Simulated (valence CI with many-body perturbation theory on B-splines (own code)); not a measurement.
**Levels and ionisation energy of Po²⁰⁺**

Aim: the low levels of Po²⁰⁺, its ionisation energy, and how pure its levels are, set against NIST.

Method: configuration interaction of the valence electrons, many-body perturbation theory for a frozen closed Dirac-Fock core, no-pair Dirac Hamiltonian, B-spline basis. Code: an in-house CI+MBPT code version 3.

## (1) Starting point

| Item | Value |
| --- | --- |
| element | polonium (Z = 84, A = 209) |
| charge | +20 |
| frozen core | [Kr] 4d10 4f14 |
| start configuration of the valence electrons | 5s2 5p2 |
| nuclear rms radius | 5.5628 fm |

## (2) The calculation

Settings of the run:

```ini
atom Po  Z=84  mass_number=209  rms_radius_fm=5.5628
core [Kr] 4d10 4f14
valence 5s2 5p2
avg = 1
basis = L
breit = 1
cap = 40000
capref = 1200
cscale = 1
de = 0.0
dress = 0
eps = 2e-08
h = 0.27
hh = 1
l2 = 3
lcore = 6
maxit = 60
n2 = 5
natural = 1
nlev = 60
nno = [7, 7, 6, 5, 4, 2, 1]
nroot = 26
nsp = [4, 4, 3, 2, 1, 0, 0]
pt2 = 1
qed = 1
rpa = 1
s1 = 1
s2 = 1
s3 = 1
screen = 1
tol = 2e-05
```

On the command line:

```console
python run_cv.py task.json out
```

task.json holds these settings.

Q: Predict the results.

**Answer**, as computed:

```
                                  quantity                  computed                            tabulated
                              lowest level               5s2 5p2 ³P0                         4f14 5p2 ³P0
                          first excitation  5s2 5p2 ³P1, 267520 cm⁻¹                                    -
  ionisation energy, to 5s2 5p ²P° J = 1/2                 546.32 eV  560 ± 30 eV (tabulated theoretical)
no level missing from the run's list below               601851 cm⁻¹                                    -
```

The ionisation energy is 13.7 eV (2.44 %) below the NIST entry, whose uncertainty is 30 eV. Of the added terms Σ1 moves the ionisation energy most, by +2.65 eV. The lowest level is 99 % 5s2 5p2, but only 72 % ³P beside 28 % ¹S, so its LS name says little. Cautions: the list stops below the first excitations out of the core; by estimate levels hold to under 0.1 % in light ions and to 0.1 to 0.5 % in heavy ones; only levels of one parity were solved.

The run behind this needed 68 s (wall time) on one thread of Intel Xeon 6975P-C (Granite Rapids). The host was shared, so the time is rough.
